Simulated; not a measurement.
# BGeO (sextet): correlated methods under varied settings

What do other methods and options give for BGeO (sextet) at this geometry, and how long do they take?

Computed with an electronic-structure code, Gaussian basis. Level: the settings change from run to run.

32 further runs of the same task are left out: 6 for a known fault of the program, 11 that didn't finish, 15 set aside as unsound or not needed.

### 1 The system

The geometry is a PBE0/def2-TZVP stationary point (not a proven minimum) of the parent state, kept for this charge and spin. No spin-orbit coupling is included. The filled d shell of Ge may be among the frozen orbitals whatever the setting's name suggests; the logs give the count.

3 atoms, charge 0, spin multiplicity 6.

Atoms are counted from 1 here; the program's logs count them from 0.

Bond lengths: B1–Ge2 1.875 Å, Ge2–O3 1.621 Å. Angles: B1–Ge2–O3 180.0°.

### 2 MP2 on UHF/STO-3G

in.yaml

```yaml
crystal:
  periodic: [false, false, false]
  atoms:
    - {symbol: B, position_ang: [0.000000, 0.000000, 1.790400]}
    - {symbol: Ge, position_ang: [0.000000, 0.000000, -0.084500]}
    - {symbol: O, position_ang: [0.000000, 0.000000, -1.705900]}
basis:
  gaussian: {orbitals: STO-3G, point_charges: [{charge: 1.00, position_ang: [3.147, 0.667, 0.954]}]}
magnetization: {spin_polarized: true, initial_magnetization: 5}
correlation: {method: mp2, electrons: all}
```

Command:

```console
dft run in.yaml --threads 1 --pin off --events-out ev --progress --plain --max-ram 2393MiB
```

The program printed:

```text
Functional definition: HF
  name "HF"
  cite "Fock, Z. Phys. 61, 126 (1930) doi:10.1007/BF01340294"
  parent pbe
  exchange = exact_x
  correlation = 0
316 factors; integrals over basis functions are off by at most 6.1e-5 eV
mean field evaluation 1: about -58490.6812 eV, gradient 1.0e1 eV
mean field evaluation 2: about -58490.7583 eV, gradient 1.0e1 eV
mean field evaluation 4: about -58492.7706 eV, gradient 3.0e0 eV
mean field evaluation 8: about -58493.8347 eV, gradient 2.1e0 eV
mean field evaluation 16: about -58494.5901 eV, gradient 7.7e-2 eV
mean field evaluation 32: about -58494.6810 eV, gradient 4.2e-3 eV
mean field evaluation 64: about -58494.3082 eV, gradient 6.4e-1 eV
mean field evaluation 96: about -58494.5538 eV, gradient 2.1e-1 eV
mean field evaluation 128: about -58494.6854 eV, gradient 1.1e-1 eV
mean field evaluation 160: about -58494.5838 eV, gradient 3.5e-5 eV
mean field -58494.68100336 eV, -2149.6398777546 hartree, gradient 7.1e-8 eV, S^2 8.765788; 13 other end points of the search recorded, 0 dependent functions left out
reference -58494.68100336 eV, -2149.6398777546 hartree; 25, 20 occupied and 3, 8 virtual orbitals, 316 factors
second order -1.38427863 eV of doubles, -0.00000000 eV of singles
Total energy: -58496.06528199 eV, -2149.6907490561 hartree
```

Run time: 1.6 s. Hardware: 1 thread of Arm Neoverse V2, shared host.

From the report: ⟨S²⟩ of the determinant 8.766 (pure sextet: 8.75).

### 3 HF/cc-pVDZ

in.yaml

```yaml
crystal:
  periodic: [false, false, false]
  atoms:
    - {symbol: B, position_ang: [0.000000, 0.000000, 1.790400]}
    - {symbol: Ge, position_ang: [0.000000, 0.000000, -0.084500]}
    - {symbol: O, position_ang: [0.000000, 0.000000, -1.705900]}
basis:
  gaussian: {orbitals: cc-pVDZ}
magnetization: {spin_polarized: false, initial_magnetization: 5}
hamiltonian: {xc: hf}
output: {orbitals: {seedname: orbitals}}
```

Launched as before.

The program printed (excerpt; [...] marks lines left out):

```text
Functional definition: HF
  name "HF"
  cite "Fock, Z. Phys. 61, 126 (1930) doi:10.1007/BF01340294"
  parent pbe
[...]
593 factors; integrals over basis functions are off by at most 1.1e-3 eV
[...]
mean field -59173.08973193 eV, -2174.5709386878 hartree, gradient 1.8e-5 eV, S^2 8.750000; 7 other end points of the search recorded, 0 dependent functions left out
reference -59173.08973193 eV, -2174.5709386878 hartree; 25, 20 occupied and 30, 35 virtual orbitals, 593 factors
Total energy: -59173.08973193 eV, -2174.5709386878 hartree
```

Run time: 4 s. Hardware: 1 thread of Arm Neoverse V2, shared host.

### 4 MP2 on ROHF/STO-3G

in.yaml, as its differences from that of step 3:

```diff
@@ -7,5 +7,6 @@
 basis:
-  gaussian: {orbitals: cc-pVDZ}
+  gaussian: {orbitals: STO-3G}
 magnetization: {spin_polarized: false, initial_magnetization: 5}
-hamiltonian: {xc: hf}
-output: {orbitals: {seedname: orbitals}}
+correlation: {method: mp2, electrons: valence}
+accuracy: high
+output: {forces: true}
```

The command is unchanged.

The program printed (excerpt; [...] marks lines left out):

```text
Functional definition: HF
  name "HF"
  cite "Fock, Z. Phys. 61, 126 (1930) doi:10.1007/BF01340294"
  parent pbe
[...]
419 factors; integrals over basis functions are off by at most 5.7e-9 eV
[...]
mean field -58494.46161137 eV, -2149.6318152476 hartree, gradient 6.8e-9 eV, S^2 8.750000; 16 other end points of the search recorded, 0 dependent functions left out
[...]
11 core orbitals not correlated: weight in the atoms' cores, before any rotation towards them, 1.000 or more for the frozen orbitals, at most 0.000 for the correlated occupied ones
reference -58494.46161137 eV, -2149.6318152476 hartree; 14, 9 occupied and 3, 8 virtual orbitals, 419 factors
second order -1.33212439 eV of doubles, -0.06675356 eV of singles
[...]
Total energy: -58495.86048932 eV, -2149.6832230643 hartree
Atom 0 at     0.000000     0.000000     1.790400 Å, force    -0.000000     0.000000     0.180271 eV/Å
Atom 1 at     0.000000     0.000000    -0.084500 Å, force     0.000000    -0.000000     5.355335 eV/Å
Atom 2 at     0.000000     0.000000    -1.705900 Å, force    -0.000000     0.000000    -5.535606 eV/Å
Dipole moment:    -0.000000    -0.000000    -0.129448 e Å
```

Wall time 2.4 s (1 thread of Arm Neoverse V2, shared host).

### 5 MRCISD+Q(relaxed)(5,7)/STO-3G

in.yaml

```yaml
crystal:
  periodic: [false, false, false]
  atoms:
    - {symbol: B, position_ang: [0.000000, 0.000000, 1.790400]}
    - {symbol: Ge, position_ang: [0.000000, 0.000000, -0.084500]}
    - {symbol: O, position_ang: [0.000000, 0.000000, -1.705900]}
basis:
  gaussian: {orbitals: STO-3G, fitting: {mean_field: def2-universal-jkfit}}
magnetization: {spin_polarized: false, initial_magnetization: 5}
correlation: {method: fic_mrcisd_q_relaxed, electrons: outside_noble_gas, active_space: {window: {electrons: 5, orbitals: 7}}}
scf: {lower_state_search: full}
```

Same command.

The program printed (excerpt; [...] marks lines left out):

```text
Functional definition: HF
  name "HF"
  cite "Fock, Z. Phys. 61, 126 (1930) doi:10.1007/BF01340294"
  parent pbe
[...]
418 factors; integrals over basis functions are off by at most 1.6e-2 eV
[...]
mean field -58494.48011514 eV, -2149.6324952486 hartree, gradient 2.3e-6 eV, S^2 8.750000; 21 other end points of the search recorded, 0 dependent functions left out
reference -58494.48011514 eV, -2149.6324952486 hartree; 25, 20 occupied and 3, 8 virtual orbitals, 418 factors
state -58494.58787368 eV, -2149.6364553020 hartree
contracted CI cycle   1: correlation 0.00000000 eV, 0.0000000000 hartree, residual 7.30e0 eV
contracted CI cycle   2: correlation -1.54578135 eV, -0.0568064168 hartree, residual 1.97e0 eV
contracted CI cycle   3: correlation -1.68633678 eV, -0.0619717337 hartree, residual 7.96e-1 eV
[...]
contracted CI cycle   6: correlation -1.71942402 eV, -0.0631876672 hartree, residual 1.55e-1 eV
contracted CI cycle   7: correlation -1.72103008 eV, -0.0632466889 hartree, residual 1.24e-1 eV
contracted CI cycle   8: correlation -1.72190133 eV, -0.0632787069 hartree, residual 8.62e-2 eV
contracted CI cycle   9: correlation -1.72228525 eV, -0.0632928155 hartree, residual 5.27e-2 eV
contracted CI cycle  10: correlation -1.72240160 eV, -0.0632970912 hartree, residual 2.55e-2 eV
contracted CI cycle  11: correlation -1.72242747 eV, -0.0632980419 hartree, residual 1.55e-2 eV
contracted CI cycle  12: correlation -1.72243487 eV, -0.0632983141 hartree, residual 6.97e-3 eV
contracted CI cycle  13: correlation -1.72243646 eV, -0.0632983723 hartree, residual 3.03e-3 eV
contracted CI cycle  14: correlation -1.72243672 eV, -0.0632983821 hartree, residual 1.08e-3 eV
state -58494.58787368 eV, -2149.6364553020 hartree; corrected -58496.46241542 eV, -2149.7053434404 hartree
Total energy: -58496.46241542 eV, -2149.7053434404 hartree
```

It took 4 s on 1 thread of Arm Neoverse V2, shared host.

From the report: 4 determinants; active occupations 1.00, 1.00, 1.00, 0.99, 0.99, 0.01, 0.01.

### 6 MP2 on UHF/cc-pVDZ

in.yaml

```yaml
crystal:
  periodic: [false, false, false]
  atoms:
    - {symbol: B, position_ang: [0.000000, 0.000000, 1.790400]}
    - {symbol: Ge, position_ang: [0.000000, 0.000000, -0.084500]}
    - {symbol: O, position_ang: [0.000000, 0.000000, -1.705900]}
basis:
  gaussian: {orbitals: cc-pVDZ, fitting: {mean_field: def2-universal-jkfit}}
magnetization: {spin_polarized: true, initial_magnetization: 5}
correlation: {method: mp2, electrons: valence}
accuracy: high
```

Same command.

The program printed (excerpt; [...] marks lines left out):

```text
Functional definition: HF
  name "HF"
  cite "Fock, Z. Phys. 61, 126 (1930) doi:10.1007/BF01340294"
  parent pbe
[...]
418 factors; integrals over basis functions are off by at most 9.0e-2 eV
[...]
mean field -59173.28421317 eV, -2174.5780857414 hartree, gradient 2.8e-8 eV, S^2 8.766564; 20 other end points of the search recorded, 0 dependent functions left out
11 core orbitals not correlated: weight in the atoms' cores, before any rotation towards them, 1.000 or more for the frozen orbitals, at most 0.000 for the correlated occupied ones
reference -59173.28421317 eV, -2174.5780857414 hartree; 14, 9 occupied and 30, 35 virtual orbitals, 418 factors
second order -6.77820576 eV of doubles, -0.00000000 eV of singles
Total energy: -59180.06241893 eV, -2174.8271802085 hartree
```

Wall time 7.5 s (1 thread of Arm Neoverse V2, shared host).

From the report: ⟨S²⟩ of the determinant 8.767 (pure sextet: 8.75).

### 7 CCSD on UHF/cc-pVDZ

in.yaml

```yaml
crystal:
  periodic: [false, false, false]
  atoms:
    - {symbol: B, position_ang: [0.000000, 0.000000, 1.790400]}
    - {symbol: Ge, position_ang: [0.000000, 0.000000, -0.084500]}
    - {symbol: O, position_ang: [0.000000, 0.000000, -1.705900]}
basis:
  gaussian: {orbitals: cc-pVDZ}
magnetization: {spin_polarized: true, initial_magnetization: 5}
correlation: {method: ccsd, electrons: outside_noble_gas}
output: {forces: true}
```

Same command.

The program printed (excerpt; [...] marks lines left out):

```text
Functional definition: HF
  name "HF"
  cite "Fock, Z. Phys. 61, 126 (1930) doi:10.1007/BF01340294"
  parent pbe
[...]
593 factors; integrals over basis functions are off by at most 1.1e-3 eV
[...]
mean field -59173.28711130 eV, -2174.5781922456 hartree, gradient 4.7e-6 eV, S^2 8.766558; 24 other end points of the search recorded, 0 dependent functions left out
determinant -59173.28711130 eV, -2174.5781922456 hartree, with singles and doubles -59180.38998195 eV, -2174.8392179275 hartree
determinant -59173.20014734 eV, -2174.5749963790 hartree, with singles and doubles -59180.47567067 eV, -2174.8423669300 hartree
determinant -59173.19260618 eV, -2174.5747192467 hartree, with singles and doubles -59180.52211754 eV, -2174.8440738211 hartree
determinant -59173.15798327 eV, -2174.5734468781 hartree, with singles and doubles -59180.12644830 eV, -2174.8295332445 hartree
[...]
determinant -59173.15798327 eV, -2174.5734468781 hartree, with singles and doubles -59180.13204432 eV, -2174.8297388945 hartree
16 core orbitals not correlated: weight in the atoms' cores, before any rotation towards them, 0.960 or more for the frozen orbitals, at most 0.038 for the correlated occupied ones
reference -59173.19260618 eV, -2174.5747192467 hartree; 9, 4 occupied and 30, 35 virtual orbitals, 593 factors
second order -6.51835921 eV of doubles, -0.00000000 eV of singles
cycle   1  -7.33100531 eV  change   -1.8e-6 eV  update   3.6e-6
[...]
cycle   3  -7.33100570 eV  change   -1.2e-7 eV  update   1.3e-6
[...]
Total energy: -59180.52361188 eV, -2174.8441287369 hartree
Atom 0 at     0.000000     0.000000     1.790400 Å, force     0.000000     0.000001     2.502160 eV/Å
Atom 1 at     0.000000     0.000000    -0.084500 Å, force    -0.000000    -0.000003     8.437549 eV/Å
Atom 2 at     0.000000     0.000000    -1.705900 Å, force     0.000000     0.000002   -10.939710 eV/Å
Dipole moment:     0.000000     0.000000    -0.017773 e Å
```

Wall time 29 s (1 thread of Arm Neoverse V2, shared host).

From the report: ⟨S²⟩ of the determinant 8.763 (pure sextet: 8.75); correlation -7.3310 eV; T1 0.023; largest double amplitude 0.09.

### 8 The runs in one table

Where basis and cores are those of an earlier UCCSDT(Q)/cc-pVDZ run (-59180.8305 eV), and the state is the same kind, the miss against it is given.

```tsv
level	correlated	functions	energy (eV)	from UCCSDT(Q) (meV)	time
MP2 on UHF/STO-3G (beside a point charge)	all	28	-58496.0653		1.6 s
HF/cc-pVDZ		55	-59173.0897	7740.8	4 s
MP2 on ROHF/STO-3G	valence	28	-58495.8605		2.4 s
MRCISD+Q(relaxed)(5,7)/STO-3G	outside noble gas	28	-58496.4624		4 s
MP2 on UHF/cc-pVDZ	valence	55	-59180.0624		7.5 s
CCSD on UHF/cc-pVDZ	outside noble gas	55	-59180.5236	306.9	29 s
```

### 9 Summary of results

| quantity | value |
| --- | --- |
| runs | 6 |
| quickest | MP2 on UHF/STO-3G (beside a point charge), 1.6 s |
| slowest | CCSD on UHF/cc-pVDZ, 29 s |

In words: Total energies in different bases, with other cores or another treatment of relativity can't be set against each other. CCSD on UHF/cc-pVDZ took 18 times as long as MP2 on UHF/STO-3G (beside a point charge); the jobs differ in more than the method. Hartree-Fock, CASSCF and CASCI lack dynamic correlation by design.
